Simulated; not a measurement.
# InSb3 (Pm-3m): a series of runs, part 2 of 2

Earlier steps stand in the parts before.

## 3. Single point, LDA, 26.09 Å³/atom (volume scaled by 0.94)

input.yaml

```yaml
crystal:
  lattice:
    - [4.7082503466, 0.0, 0.0]
    - [0.0, 4.7082503466, 0.0]
    - [0.0, 0.0, 4.7082503466]
  atoms:
    - { symbol: Sb, position: [0.5, 0.5, 0.0] }
    - { symbol: Sb, position: [0.0, 0.5, 0.5] }
    - { symbol: Sb, position: [0.5, 0.0, 0.5] }
    - { symbol: In, position: [0.0, 0.0, 0.0] }
hamiltonian:
  xc: lda
  pseudopotentials: { kind: paw }
kpoints:
  mp_grid: { grid: [6, 6, 6] }
scf:
  occupations: { method: fermi_dirac, width: 0.05 }
output:
  forces: true
  stress: true
  eigenvalues: true
```

Potentials or basis: built-in PAW.

Run with:

```
> dft run input.yaml --threads 2 --pin off --max-ram 5632MiB --backend cpu --events-out ev --progress --plain --runs-dir out
```

What it wrote:

```text
Warning: RAYON_NUM_THREADS=2 ignored (pool sized by the plan → 2); use --threads N
Engine: dft, aarch64-unknown-linux-gnu
Pseudopotentials: kind: paw
Pseudopotential: Sb, paw, valence charge 15, recommended cutoff 420 eV (normal), Sb.paw
Pseudopotential: In, paw, valence charge 13, recommended cutoff 420 eV (normal), In.paw
Functional definition: SPW92
  exchange = slater_x
[... 58 lines left out ...]
       -0.000000      -0.649687       0.000000
        0.000000      -0.000000      -0.649687
  P = ⅓ Tr σ = -0.6497 GPa (-6.497 kbar)
--- Band table (eV; the first three rows and the last of 20) ---
  k-point 0: bands = ["-17.7906", "-17.7906", "-17.7906", "-17.7767", "-17.7415", "-17.7415", "-17.7181", "-17.7181", "-17.7181", "-17.7059", "-17.7059", "-17.6736", "-17.6639", "-17.6639", "-17.6639", "-3.0924", "-3.0924", "-3.0696", "-3.0696", "-3.0696", "-1.2567", "3.8735", "3.8735", "6.8467", "6.8467", "6.8467", "7.7044", "11.8505", "11.8505", "11.8505", "13.1639", "13.1639", "13.1639", "16.3165", "16.3165"]
  k-point 1: bands = ["-17.7897", "-17.7825", "-17.7825", "-17.7724", "-17.7412", "-17.7374", "-17.7190", "-17.7182", "-17.7182", "-17.7097", "-17.7058", "-17.6775", "-17.6723", "-17.6723", "-17.6639", "-3.0906", "-3.0875", "-3.0739", "-3.0739", "-3.0696", "-1.0775", "3.0912", "3.9119", "6.7319", "7.0563", "7.0563", "8.9795", "11.3120", "11.3799", "11.3799", "12.3132", "12.9511", "12.9511", "16.5745", "16.9331"]
  k-point 2: bands = ["-17.7879", "-17.7613", "-17.7605", "-17.7605", "-17.7405", "-17.7270", "-17.7208", "-17.7199", "-17.7188", "-17.7188", "-17.7056", "-17.6947", "-17.6947", "-17.6874", "-17.6639", "-3.0869", "-3.0823", "-3.0823", "-3.0780", "-3.0695", "-0.5574", "1.7583", "3.9933", "6.8996", "7.6598", "7.6598", "10.1067", "10.1067", "10.5279", "10.6931", "11.6924", "13.2921", "13.2921", "15.8762", "16.2674"]
  k-point 19: bands = ["-17.7591", "-17.7591", "-17.7591", "-17.7562", "-17.7562", "-17.7562", "-17.7499", "-17.7091", "-17.7091", "-17.7091", "-17.7086", "-17.7086", "-17.6726", "-17.6726", "-17.6726", "-3.1160", "-3.1160", "-3.1160", "-3.0492", "-3.0492", "2.2325", "2.2325", "2.2325", "5.4481", "6.1038", "6.1038", "6.1038", "6.3806", "15.1327", "15.1327", "15.2056", "15.2056", "15.2056", "18.0110", "18.0110"]
```

Wall time 1.7 s (2 threads of Arm Neoverse V2, shared host); peak memory 0.38 GiB.

What came out:

```
Free energy            : -24463.9462 eV
Pressure               : -0.6 GPa
Band gap on the k mesh : none (metal or under the smearing width)
```

Caveat: the PAW data sets come from PBE, with cores solved anew for the run's functional, which leaves a small shift of forces and pressure.

## 4. Single point, LDA, 26.65 Å³/atom (volume scaled by 0.96)

input.yaml: that of step 3 with these lines changed.

```diff
@@ -2,5 +2,5 @@
   lattice:
-    - [4.7082503466, 0.0, 0.0]
-    - [0.0, 4.7082503466, 0.0]
-    - [0.0, 0.0, 4.7082503466]
+    - [4.7414081316, 0.0, 0.0]
+    - [0.0, 4.7414081316, 0.0]
+    - [0.0, 0.0, 4.7414081316]
   atoms:
@@ -21 +21,5 @@
   eigenvalues: true
+  write_density: true
+  write_potential: true
+  elf: true
+  volumetric_format: npy
```

Run with:

```
> dft run input.yaml --threads 2 --pin off --max-ram 5632MiB --backend cpu --events-out ev --progress --plain --runs-dir out
```

It took 2.3 s on 2 threads of Arm Neoverse V2, shared host; peak memory 0.38 GiB.

The run converged. Its results:

- Free energy: -24463.9287 eV
- Pressure: -1.9 GPa
- Band gap on the k mesh: none (metal or under the smearing width)

Caveat: the PAW data sets come from PBE, with cores solved anew for the run's functional, which leaves a small shift of forces and pressure.

## 5. Single point, LDA, 27.20 Å³/atom (volume scaled by 0.98)

input.yaml: that of step 4 with these lines changed.

```diff
@@ -2,5 +2,5 @@
   lattice:
-    - [4.7414081316, 0.0, 0.0]
-    - [0.0, 4.7414081316, 0.0]
-    - [0.0, 0.0, 4.7414081316]
+    - [4.7741085314, 0.0, 0.0]
+    - [0.0, 4.7741085314, 0.0]
+    - [0.0, 0.0, 4.7741085314]
   atoms:
@@ -21,5 +21 @@
   eigenvalues: true
-  write_density: true
-  write_potential: true
-  elf: true
-  volumetric_format: npy
```

Run with:

```
> dft run input.yaml --threads 2 --pin off --max-ram 5632MiB --backend cpu --events-out ev --progress --plain --runs-dir out
```

Run time: 1.8 s. Hardware: 2 threads of Arm Neoverse V2, shared host; peak memory 0.38 GiB.

Results (log left out):

```yaml
Free_energy: -24463.8956 eV
Pressure: -2.9 GPa
Band_gap_on_the_k_mesh: none (metal or under the smearing width)
```

Caveat: the PAW data sets come from PBE, with cores solved anew for the run's functional, which leaves a small shift of forces and pressure.

## 6. Single point, LDA, 27.76 Å³/atom

input.yaml: that of step 5 with these lines changed.

```diff
@@ -2,5 +2,5 @@
   lattice:
-    - [4.7741085314, 0.0, 0.0]
-    - [0.0, 4.7741085314, 0.0]
-    - [0.0, 0.0, 4.7741085314]
+    - [4.806367, 0.0, 0.0]
+    - [0.0, 4.806367, 0.0]
+    - [0.0, 0.0, 4.806367]
   atoms:
```

Potentials or basis: built-in PAW.

Run with:

```
> dft run input.yaml --threads 2 --pin off --max-ram 5632MiB --backend cpu --events-out ev --progress --plain --runs-dir out
```

It took 2 s on 2 threads of Arm Neoverse V2, shared host; peak memory 0.39 GiB.

It converged, with:

- Free energy: -24463.8487 eV
- Pressure: -3.8 GPa
- Band gap on the k mesh: none (metal or under the smearing width)

Caveat: the PAW data sets come from PBE, with cores solved anew for the run's functional, which leaves a small shift of forces and pressure.

## 7. Single point, LDA, 28.31 Å³/atom (volume scaled by 1.02)

input.yaml: that of step 6 with these lines changed.

```diff
@@ -2,5 +2,5 @@
   lattice:
-    - [4.806367, 0.0, 0.0]
-    - [0.0, 4.806367, 0.0]
-    - [0.0, 0.0, 4.806367]
+    - [4.8381981727, 0.0, 0.0]
+    - [0.0, 4.8381981727, 0.0]
+    - [0.0, 0.0, 4.8381981727]
   atoms:
```

Run with:

```
> dft run input.yaml --threads 2 --pin off --max-ram 5632MiB --backend cpu --events-out ev --progress --plain --runs-dir out
```

Wall time 2 s (2 threads of Arm Neoverse V2, shared host); peak memory 0.39 GiB.

The run converged. Its results:

```yaml
Free_energy: -24463.7897 eV
Pressure: -4.6 GPa
Band_gap_on_the_k_mesh: none (metal or under the smearing width)
```

Caveat: the PAW data sets come from PBE, with cores solved anew for the run's functional, which leaves a small shift of forces and pressure.

## 8. Single point, LDA, 28.87 Å³/atom (volume scaled by 1.04)

input.yaml: that of step 7 with these lines changed.

```diff
@@ -2,5 +2,5 @@
   lattice:
-    - [4.8381981727, 0.0, 0.0]
-    - [0.0, 4.8381981727, 0.0]
-    - [0.0, 0.0, 4.8381981727]
+    - [4.8696159243, 0.0, 0.0]
+    - [0.0, 4.8696159243, 0.0]
+    - [0.0, 0.0, 4.8696159243]
   atoms:
```

Run with:

```
> dft run input.yaml --threads 2 --pin off --max-ram 5632MiB --backend cpu --events-out ev --progress --plain --runs-dir out
```

Run time: 2.1 s. Hardware: 2 threads of Arm Neoverse V2, shared host; peak memory 0.39 GiB.

The run converged. Its results:

```
Free energy            : -24463.7205 eV
Pressure               : -5.3 GPa
Band gap on the k mesh : none (metal or under the smearing width)
```

Caveat: the PAW data sets come from PBE, with cores solved anew for the run's functional, which leaves a small shift of forces and pressure.

## 9. Single point, LDA, 29.42 Å³/atom (volume scaled by 1.06)

input.yaml: that of step 8 with these lines changed.

```diff
@@ -2,5 +2,5 @@
   lattice:
-    - [4.8696159243, 0.0, 0.0]
-    - [0.0, 4.8696159243, 0.0]
-    - [0.0, 0.0, 4.8696159243]
+    - [4.9006334225, 0.0, 0.0]
+    - [0.0, 4.9006334225, 0.0]
+    - [0.0, 0.0, 4.9006334225]
   atoms:
```

Potentials or basis: built-in PAW.

Run with:

```
> dft run input.yaml --threads 2 --pin off --max-ram 5632MiB --backend cpu --events-out ev --progress --plain --runs-dir out
```

Run time: 2.2 s. Hardware: 2 threads of Arm Neoverse V2, shared host; peak memory 0.39 GiB.

Results (log left out):

```
Free energy            : -24463.6422 eV
Pressure               : -5.9 GPa
Band gap on the k mesh : none (metal or under the smearing width)
```

Caveat: the PAW data sets come from PBE, with cores solved anew for the run's functional, which leaves a small shift of forces and pressure.

## 10. Equation of state, LDA

This step only gathers the single runs of the series.

Results:

```
Equilibrium volume : 25.83 Å³/atom (rough: see the caveat)
Bulk modulus       : 65 GPa (rough)
```

Energy against volume, from the lowest point:
```
volume (Å³/atom)  energy (meV/atom)
          26.093               0.00
          26.648               4.38
          27.203              12.67
          27.758              24.39
          28.313              39.12
          28.868              56.44
          29.424              76.00
```

Caveat: the minimum lies near or beyond the end of the volumes run. Spin-orbit coupling is left out, which matters for the levels of Sb.

## 11. Band structure, r2SCAN

input.yaml

```yaml
crystal:
  lattice:
    - [4.806367, 0.0, 0.0]
    - [0.0, 4.806367, 0.0]
    - [0.0, 0.0, 4.806367]
  atoms:
    - { symbol: Sb, position: [0.5, 0.5, 0.0] }
    - { symbol: Sb, position: [0.0, 0.5, 0.5] }
    - { symbol: Sb, position: [0.5, 0.0, 0.5] }
    - { symbol: In, position: [0.0, 0.0, 0.0] }
hamiltonian:
  xc: r2scan
  pseudopotentials: { kind: paw }
kpoints:
  mp_grid: { grid: [6, 6, 6] }
  band_path:
    path:
      - [[0.0, 0.0, 0.0], [0.0, 0.5, 0.0], [0.5, 0.5, 0.0], [0.0, 0.0, 0.0], [0.5, 0.5, 0.5], [0.0, 0.5, 0.0]]
      - [[0.5, 0.5, 0.0], [0.5, 0.5, 0.5]]
    npoints: 14
scf:
  occupations: { method: fermi_dirac, width: 0.05 }
  n_extra_bands: 10
output:
  forces: true
  stress: true
  eigenvalues: true
  fatbands: false
  write_density: true
  write_potential: true
  elf: true
  volumetric_format: npy
```

Run with:

```
> dft run input.yaml --threads 2 --pin off --max-ram 5632MiB --backend cpu --events-out ev --progress --plain --runs-dir out
```

Wall time 12 s (2 threads of Arm Neoverse V2, shared host); peak memory 0.65 GiB.

The run converged. Its results:

```yaml
Free_energy: -25108.0614 eV
Pressure: -0.6 GPa
Band_gap_on_the_k_mesh: none (metal or under the smearing width)
```

Levels at the corners of the path, in eV from the Fermi level:
| point | band 26 | band 27 | band 28 | band 29 | band 30 | band 31 | band 32 | band 33 |
| --- | --- | --- | --- | --- | --- | --- | --- | --- |
| Γ | -4.57 | -3.54 | 0.41 | 0.41 | 0.41 | 1.87 | 1.87 | 1.87 |
| X | -3.11 | -2.24 | -2.24 | -1.14 | -0.77 | 2.15 | 2.28 | 2.28 |
| M | -1.61 | -1.61 | -1.44 | -1.23 | -1.23 | -0.41 | 1.17 | 3.46 |
| Γ | -4.57 | -3.54 | 0.41 | 0.41 | 0.41 | 1.87 | 1.87 | 1.87 |
| R | -5.23 | -5.23 | -4.87 | 3.71 | 3.71 | 3.75 | 3.75 | 3.75 |
| X | -3.11 | -2.24 | -2.24 | -1.14 | -0.77 | 2.15 | 2.28 | 2.28 |
| M | -1.61 | -1.61 | -1.44 | -1.23 | -1.23 | -0.41 | 1.17 | 3.46 |
| R | -5.23 | -5.23 | -4.87 | 3.71 | 3.71 | 3.75 | 3.75 | 3.75 |

Caveat: spin-orbit coupling is left out, which moves the levels of the heavy elements; the PAW data sets come from PBE, with cores solved anew for the run's functional, which leaves a small shift of forces and pressure.

## 12. Summary

| task | level | cutoff (eV) | points for each segment of the path | gap on the mesh (eV) | pressure (GPa) |
| --- | --- | --- | --- | --- | --- |
| band structure | LDA | 420 | 14 | none | -3.8 |
| equation of state | LDA | 420 | - | - | - |
| band structure | r2SCAN | 500 | 14 | none | -0.6 |

Alike in all rows: potentials or basis built-in PAW; no spin polarisation; cell as given; k mesh 6 × 6 × 6; smearing fermi-dirac 0.05 eV.

Caveats: spin-orbit coupling is left out, which moves the levels of the heavy elements (some runs); the PAW data sets come from PBE, with cores solved anew for the run's functional, which leaves a small shift of forces and pressure (some runs); the minimum lies near or beyond the end of the volumes run (some runs).

Absolute energies hang on the potentials; compare differences alone.
